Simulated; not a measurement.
**GaH (triplet): PBE0, B3LYP, r2SCAN0 over a scan of the distance Ga1–H2, cc-pVQZ**

Aim: run GaH (triplet) with these functionals over a scan of the distance Ga1–H2, and hold them against the top wave-function level at the same points.

Method: cc-pVQZ, all electrons in the functionals; program: unnamed code, Gaussian basis.

Plan: PBE0, B3LYP, r2SCAN0, at 1.298 Å; 1.475 Å; 1.607 Å; 1.744 Å; 1.914 Å; 2.249 Å; 2.620 Å; 3.002 Å; 3.474 Å; 4.370 Å; 5.369 Å.

22 further runs of the same task are left out: 3 for a known fault of the program, 15 that didn't finish, 4 set aside as unsound or not needed.

### 1 The geometry

The geometry derives from a PBE0/def2-TZVP stationary point (not a proven minimum). One bond is set to the value named and the two fragments are kept rigid. No spin-orbit coupling is included. The filled d shell of Ga may be among the frozen orbitals whatever the setting's name suggests; the logs give the count.

2 atoms, charge 0, spin multiplicity 3.

Atoms are counted from 1 here; the program's logs count them from 0.

Bond lengths: Ga1–H2 1.607 Å.

No dispersion term is added. B3LYP takes the VWN-RPA correlation.

The geometry shown and the zero of energy belong to the point 1.607 Å. The yardstick, FCI, and other wave-function levels (R restricted, U unrestricted, valence and pair active spaces) come from earlier runs.

### 2 PBE0, 1.298 Å

Input file in.yaml:

```yaml
crystal:
  periodic: [false, false, false]
  atoms:
    - {symbol: Ga, position_ang: [0.000000, 0.000000, 0.000000]}
    - {symbol: H, position_ang: [0.000000, 0.000000, 1.298000]}
basis:
  gaussian: {orbitals: cc-pVQZ}
magnetization: {spin_polarized: true, initial_magnetization: 2}
hamiltonian: {xc: {name: PBE0}}
output: {forces: true, orbitals: {seedname: orbitals}}
```

Run with:

```bash
dft run in.yaml --threads 1 --pin off --events-out ev --progress --plain --max-ram 2393MiB
```

Log, cut to the lines that bear on the results:

```text
Functional definition: PBE0
  name "PBE0"
  cite "Adamo & Barone, J. Chem. Phys. 110, 6158 (1999) doi:10.1063/1.478522"
  cite "Perdew, Burke & Ernzerhof, Phys. Rev. Lett. 77, 3865 (1996) doi:10.1103/PhysRevLett.77.3865"
  parent pbe
[...]
568 factors; their error is unknown
[...]
mean field -52384.54398098 eV, -1925.0964837817 hartree, gradient 4.1e-5 eV, S^2 2.002517; 1 other end points of the search recorded, 0 dependent functions left out
[...]
reference -52384.54401276 eV, -1925.0964849496 hartree; 17, 15 occupied and 81, 83 virtual orbitals, 568 factors
Total energy: -52384.54401276 eV, -1925.0964849496 hartree
Atom 0 at     0.000000     0.000000     0.000000 Å, force     0.000000    -0.000000    -6.859771 eV/Å
Atom 1 at     0.000000     0.000000     1.298000 Å, force    -0.000000     0.000000     6.859771 eV/Å
Dipole moment:    -0.000000     0.000000     0.004735 e Å
```

Run time: 2.6 s. Hardware: 1 thread of Arm Neoverse V2, shared host.

From the report: ⟨S²⟩ of the determinant 2.003 (pure triplet: 2.00).

### 3 PBE0, 1.475 Å

Edit in.yaml of step 2 so:

```diff
@@ -4,3 +4,3 @@
     - {symbol: Ga, position_ang: [0.000000, 0.000000, 0.000000]}
-    - {symbol: H, position_ang: [0.000000, 0.000000, 1.298000]}
+    - {symbol: H, position_ang: [0.000000, 0.000000, 1.475000]}
 basis:
```

The command is unchanged.

Log, cut to the lines that bear on the results:

```text
Functional definition: PBE0
  name "PBE0"
  cite "Adamo & Barone, J. Chem. Phys. 110, 6158 (1999) doi:10.1063/1.478522"
  cite "Perdew, Burke & Ernzerhof, Phys. Rev. Lett. 77, 3865 (1996) doi:10.1103/PhysRevLett.77.3865"
  parent pbe
[...]
568 factors; their error is unknown
[...]
mean field -52385.25445068 eV, -1925.1225930615 hartree, gradient 6.7e-5 eV, S^2 2.003877; 1 other end points of the search recorded, 0 dependent functions left out
[...]
reference -52385.25448280 eV, -1925.1225942422 hartree; 17, 15 occupied and 81, 83 virtual orbitals, 568 factors
Total energy: -52385.25448280 eV, -1925.1225942422 hartree
Atom 0 at     0.000000     0.000000     0.000000 Å, force    -0.000000     0.000000    -1.801667 eV/Å
Atom 1 at     0.000000     0.000000     1.475000 Å, force    -0.000000    -0.000000     1.801667 eV/Å
Dipole moment:    -0.000000     0.000000    -0.026873 e Å
```

Wall time 2.8 s (1 thread of Arm Neoverse V2, shared host).

From the report: ⟨S²⟩ of the determinant 2.004 (pure triplet: 2.00).

### 4 PBE0, 1.607 Å

Edit in.yaml of step 3 so:

```diff
@@ -4,3 +4,3 @@
     - {symbol: Ga, position_ang: [0.000000, 0.000000, 0.000000]}
-    - {symbol: H, position_ang: [0.000000, 0.000000, 1.475000]}
+    - {symbol: H, position_ang: [0.000000, 0.000000, 1.606800]}
 basis:
```

Launched as before.

Log, cut to the lines that bear on the results:

```text
Functional definition: PBE0
  name "PBE0"
  cite "Adamo & Barone, J. Chem. Phys. 110, 6158 (1999) doi:10.1063/1.478522"
  cite "Perdew, Burke & Ernzerhof, Phys. Rev. Lett. 77, 3865 (1996) doi:10.1103/PhysRevLett.77.3865"
  parent pbe
[...]
568 factors; their error is unknown
[...]
mean field -52385.35667873 eV, -1925.1263498733 hartree, gradient 7.6e-5 eV, S^2 2.005904; 1 other end points of the search recorded, 0 dependent functions left out
[...]
reference -52385.35671080 eV, -1925.1263510516 hartree; 17, 15 occupied and 81, 83 virtual orbitals, 568 factors
Total energy: -52385.35671080 eV, -1925.1263510516 hartree
Atom 0 at     0.000000     0.000000     0.000000 Å, force    -0.000000    -0.000000     0.051790 eV/Å
Atom 1 at     0.000000     0.000000     1.606800 Å, force     0.000000     0.000000    -0.051790 eV/Å
Dipole moment:     0.000000    -0.000000    -0.045453 e Å
```

It took 2.6 s on 1 thread of Arm Neoverse V2, shared host.

From the report: ⟨S²⟩ of the determinant 2.006 (pure triplet: 2.00).

### 5 PBE0, 1.744 Å

Edit in.yaml of step 4 so:

```diff
@@ -4,3 +4,3 @@
     - {symbol: Ga, position_ang: [0.000000, 0.000000, 0.000000]}
-    - {symbol: H, position_ang: [0.000000, 0.000000, 1.606800]}
+    - {symbol: H, position_ang: [0.000000, 0.000000, 1.744000]}
 basis:
```

Same command.

Log, cut to the lines that bear on the results:

```text
Functional definition: PBE0
  name "PBE0"
  cite "Adamo & Barone, J. Chem. Phys. 110, 6158 (1999) doi:10.1063/1.478522"
  cite "Perdew, Burke & Ernzerhof, Phys. Rev. Lett. 77, 3865 (1996) doi:10.1103/PhysRevLett.77.3865"
  parent pbe
[...]
568 factors; their error is unknown
[...]
mean field -52385.27745252 eV, -1925.1234383636 hartree, gradient 1.3e-5 eV, S^2 2.009294; 1 other end points of the search recorded, 0 dependent functions left out
[...]
reference -52385.27748457 eV, -1925.1234395414 hartree; 17, 15 occupied and 81, 83 virtual orbitals, 568 factors
Total energy: -52385.27748457 eV, -1925.1234395414 hartree
Atom 0 at     0.000000     0.000000     0.000000 Å, force     0.000000    -0.000000     0.968040 eV/Å
Atom 1 at     0.000000     0.000000     1.744000 Å, force    -0.000000     0.000000    -0.968040 eV/Å
Dipole moment:    -0.000000     0.000000    -0.056478 e Å
```

It took 2.7 s on 1 thread of Arm Neoverse V2, shared host.

From the report: ⟨S²⟩ of the determinant 2.009 (pure triplet: 2.00).

From 1.607 Å: +0.079 eV.

### 6 PBE0, 1.914 Å

Input file in.yaml:

```yaml
crystal:
  periodic: [false, false, false]
  atoms:
    - {symbol: Ga, position_ang: [0.000000, 0.000000, 0.000000]}
    - {symbol: H, position_ang: [0.000000, 0.000000, 1.914000]}
basis:
  gaussian: {orbitals: cc-pVQZ}
magnetization: {spin_polarized: true, initial_magnetization: 2}
hamiltonian: {xc: {name: PBE0}}
output: {orbitals: {seedname: orbitals}}
```

Same command.

Log, cut to the lines that bear on the results:

```text
Functional definition: PBE0
  name "PBE0"
  cite "Adamo & Barone, J. Chem. Phys. 110, 6158 (1999) doi:10.1063/1.478522"
  cite "Perdew, Burke & Ernzerhof, Phys. Rev. Lett. 77, 3865 (1996) doi:10.1103/PhysRevLett.77.3865"
  parent pbe
[...]
568 factors; their error is unknown
[...]
mean field -52385.07950014 eV, -1925.1161637481 hartree, gradient 2.3e-5 eV, S^2 2.014512; 1 other end points of the search recorded, 0 dependent functions left out
reference -52385.07953229 eV, -1925.1161649293 hartree; 17, 15 occupied and 81, 83 virtual orbitals, 568 factors
Total energy: -52385.07953229 eV, -1925.1161649293 hartree
```

It took 2.4 s on 1 thread of Arm Neoverse V2, shared host.

From the report: ⟨S²⟩ of the determinant 2.015 (pure triplet: 2.00).

From 1.607 Å: +0.277 eV.

Orbitals, density, ELF and potential are computed afterwards from the orbital file.

Frontier orbitals at PBE0/cc-pVQZ (alpha spin), with the share of their density that lies nearest to each atom:

```
orbital  energy (eV)            lies on
 HOMO-1        -8.07  Ga1 57 %; H2 43 %
   HOMO        -4.07  Ga1 90 %; H2 10 %
   LUMO        -2.21  Ga1 88 %; H2 12 %
```

ELF in a plane through or near 2 of the atoms.

Ten even steps from ' ' (0.00) to '@' (1.00):
```
        ..--++**########**==::..                        
      ..--**##%%%%@@%%%%%%**==::..                      
    ..--**%%%%@@@@@@@@@@%%##==::..                      
    ::==##%%@@@@@@@@@@@@%%##==::::....                  
    --==##%%@@@@@@@@@@%%%%##++::::::::....              
  ..--==##%%%%%%%%########**++======++++==--..          
    ::==**####**==------==++++++**##%%%%%%##==          
    ::--++**==--..::::....--++##%%@@@@@@@@@@##::        
    ..::====::..::++**==--::++@@@@@@@@@@@@@@@@==        
    ..::==--::..==++==**==..++@@@@@@@@@@@@@@@@++        
    ..::==--::..==++--**++..++@@@@@@@@@@@@@@@@++        
    ..::====::..--**##==--::++@@@@@@@@@@@@@@@@==        
    ::--++**==--::::::::::--++##%%@@@@@@@@@@##::        
    ::==**####**==------==++++++**##%%%%%%##==..        
  ..--==##%%%%%%%%########**++======++++==--..          
    --==##%%@@@@@@@@@@%%%%##==::::........              
    ::==##%%@@@@@@@@@@@@%%##++::::....                  
    ..--**%%%%@@@@@@@@@@%%##==::..                      
      ..--**%%%%%%@@%%%%%%**==::..                      
        ..--++**########**++::..                        
```
The map spans 7.1 Å across and 5.2 Å up, centred on the molecule. Atoms in the plane (x, y in Å): Ga1 (-1.0, 0.0), H2 (1.0, 0.0).

log10 of the density (e/Å³) in the same plane.

Values, 10 rows by 14 columns:
```
-3.4 -2.9 -2.6 -2.3 -2.1 -2.1 -2.2 -2.4 -2.6 -3.0 -3.5 -3.8 -4.0 -4.0
-3.1 -2.5 -2.2 -1.8 -1.6 -1.5 -1.6 -1.9 -2.1 -2.5 -2.9 -3.3 -3.9 -4.0
-2.9 -2.3 -1.9 -1.4 -1.1 -1.0 -1.2 -1.5 -1.7 -2.0 -2.4 -2.9 -3.5 -4.0
-2.8 -2.1 -1.5 -0.9 -0.6 -0.4 -0.6 -0.9 -1.1 -1.2 -1.8 -2.3 -3.1 -3.7
-2.8 -1.9 -1.4 -0.6  0.5  1.3  0.5 -0.5 -0.4 -0.4 -1.2 -1.9 -2.8 -3.5
-2.8 -1.9 -1.3 -0.5  0.9  1.9  0.9 -0.4 -0.2 -0.1 -1.1 -1.8 -2.7 -3.4
-2.8 -2.0 -1.4 -0.7 -0.2  0.3 -0.2 -0.7 -0.7 -0.8 -1.4 -2.1 -2.9 -3.6
-2.9 -2.2 -1.7 -1.1 -0.9 -0.8 -0.9 -1.2 -1.4 -1.6 -2.1 -2.6 -3.3 -3.9
-3.0 -2.4 -2.0 -1.5 -1.3 -1.2 -1.3 -1.6 -1.8 -2.2 -2.6 -3.0 -3.7 -4.0
-3.3 -2.7 -2.4 -2.0 -1.9 -1.8 -1.9 -2.1 -2.4 -2.8 -3.2 -3.6 -4.0 -4.0
```
The map spans 7.1 Å across and 5.2 Å up, centred on the molecule. Atoms in the plane (x, y in Å): Ga1 (-1.0, 0.0), H2 (1.0, 0.0).

On the surface of density 0.002 e/bohr³ the electrostatic potential runs from -0.70 to 2.17 V.

The spin density lies nearest to Ga1 68 %; H2 32 %.

### 7 PBE0, 2.249 Å

Edit in.yaml of step 6 so:

```diff
@@ -4,3 +4,3 @@
     - {symbol: Ga, position_ang: [0.000000, 0.000000, 0.000000]}
-    - {symbol: H, position_ang: [0.000000, 0.000000, 1.914000]}
+    - {symbol: H, position_ang: [0.000000, 0.000000, 2.249000]}
 basis:
```

Same command.

Log, cut to the lines that bear on the results:

```text
Functional definition: PBE0
  name "PBE0"
  cite "Adamo & Barone, J. Chem. Phys. 110, 6158 (1999) doi:10.1063/1.478522"
  cite "Perdew, Burke & Ernzerhof, Phys. Rev. Lett. 77, 3865 (1996) doi:10.1103/PhysRevLett.77.3865"
  parent pbe
[...]
568 factors; their error is unknown
[...]
mean field -52384.73641767 eV, -1925.1035556999 hartree, gradient 6.5e-6 eV, S^2 2.015839; 2 other end points of the search recorded, 0 dependent functions left out
reference -52384.73644924 eV, -1925.1035568599 hartree; 17, 15 occupied and 81, 83 virtual orbitals, 568 factors
Total energy: -52384.73644924 eV, -1925.1035568599 hartree
```

Wall time 2.4 s (1 thread of Arm Neoverse V2, shared host).

From the report: ⟨S²⟩ of the determinant 2.016 (pure triplet: 2.00).

From 1.607 Å: +0.620 eV.

### 8 PBE0, 2.620 Å

Edit in.yaml of step 7 so:

```diff
@@ -4,3 +4,3 @@
     - {symbol: Ga, position_ang: [0.000000, 0.000000, 0.000000]}
-    - {symbol: H, position_ang: [0.000000, 0.000000, 2.249000]}
+    - {symbol: H, position_ang: [0.000000, 0.000000, 2.620000]}
 basis:
```

The command is unchanged.

Log, cut to the lines that bear on the results:

```text
Functional definition: PBE0
  name "PBE0"
  cite "Adamo & Barone, J. Chem. Phys. 110, 6158 (1999) doi:10.1063/1.478522"
  cite "Perdew, Burke & Ernzerhof, Phys. Rev. Lett. 77, 3865 (1996) doi:10.1103/PhysRevLett.77.3865"
  parent pbe
[...]
568 factors; their error is unknown
[...]
mean field -52384.57097422 eV, -1925.0974757651 hartree, gradient 9.9e-6 eV, S^2 2.007652; 2 other end points of the search recorded, 0 dependent functions left out
reference -52384.57100616 eV, -1925.0974769387 hartree; 17, 15 occupied and 81, 83 virtual orbitals, 568 factors
Total energy: -52384.57100616 eV, -1925.0974769387 hartree
```

Wall time 2.5 s (1 thread of Arm Neoverse V2, shared host).

From the report: ⟨S²⟩ of the determinant 2.008 (pure triplet: 2.00).

From 1.607 Å: +0.786 eV.

### 9 PBE0, 3.002 Å

Input file in.yaml:

```yaml
crystal:
  periodic: [false, false, false]
  atoms:
    - {symbol: Ga, position_ang: [0.000000, 0.000000, 0.000000]}
    - {symbol: H, position_ang: [0.000000, 0.000000, 3.002000]}
basis:
  gaussian: {orbitals: cc-pVQZ}
magnetization: {spin_polarized: true, initial_magnetization: 2}
hamiltonian: {xc: {name: PBE0}}
output: {forces: true, orbitals: {seedname: orbitals}}
```

Launched as before.

Log, cut to the lines that bear on the results:

```text
Functional definition: PBE0
  name "PBE0"
  cite "Adamo & Barone, J. Chem. Phys. 110, 6158 (1999) doi:10.1063/1.478522"
  cite "Perdew, Burke & Ernzerhof, Phys. Rev. Lett. 77, 3865 (1996) doi:10.1103/PhysRevLett.77.3865"
  parent pbe
[...]
568 factors; their error is unknown
[...]
mean field -52384.51217897 eV, -1925.0953150794 hartree, gradient 9.4e-6 eV, S^2 2.004538; 2 other end points of the search recorded, 0 dependent functions left out
[...]
reference -52384.51221083 eV, -1925.0953162505 hartree; 17, 15 occupied and 81, 83 virtual orbitals, 568 factors
Total energy: -52384.51221083 eV, -1925.0953162505 hartree
Atom 0 at     0.000000     0.000000     0.000000 Å, force     0.000000    -0.000000     0.091423 eV/Å
Atom 1 at     0.000000     0.000000     3.002000 Å, force    -0.000000    -0.000000    -0.091423 eV/Å
Dipole moment:    -0.000000     0.000000     0.028840 e Å
```

Run time: 3.8 s. Hardware: 1 thread of Arm Neoverse V2, shared host.

From the report: ⟨S²⟩ of the determinant 2.005 (pure triplet: 2.00).

From 1.607 Å: +0.844 eV.

### 10 PBE0, 3.474 Å

Input file in.yaml:

```yaml
crystal:
  periodic: [false, false, false]
  atoms:
    - {symbol: Ga, position_ang: [0.000000, 0.000000, 0.000000]}
    - {symbol: H, position_ang: [0.000000, 0.000000, 3.474000]}
basis:
  gaussian: {orbitals: cc-pVQZ}
magnetization: {spin_polarized: true, initial_magnetization: 2}
hamiltonian: {xc: {name: PBE0}}
output: {orbitals: {seedname: orbitals}}
```

The command is unchanged.

Log, cut to the lines that bear on the results:

```text
Functional definition: PBE0
  name "PBE0"
  cite "Adamo & Barone, J. Chem. Phys. 110, 6158 (1999) doi:10.1063/1.478522"
  cite "Perdew, Burke & Ernzerhof, Phys. Rev. Lett. 77, 3865 (1996) doi:10.1103/PhysRevLett.77.3865"
  parent pbe
[...]
568 factors; their error is unknown
[...]
mean field -52384.48566761 eV, -1925.0943408048 hartree, gradient 9.5e-6 eV, S^2 2.003893; 2 other end points of the search recorded, 0 dependent functions left out
reference -52384.48570075 eV, -1925.0943420228 hartree; 17, 15 occupied and 81, 83 virtual orbitals, 568 factors
Total energy: -52384.48570075 eV, -1925.0943420228 hartree
```

Run time: 4.3 s. Hardware: 1 thread of Arm Neoverse V2, shared host.

From the report: ⟨S²⟩ of the determinant 2.004 (pure triplet: 2.00).

From 1.607 Å: +0.871 eV.

[end of part 1 of 3]
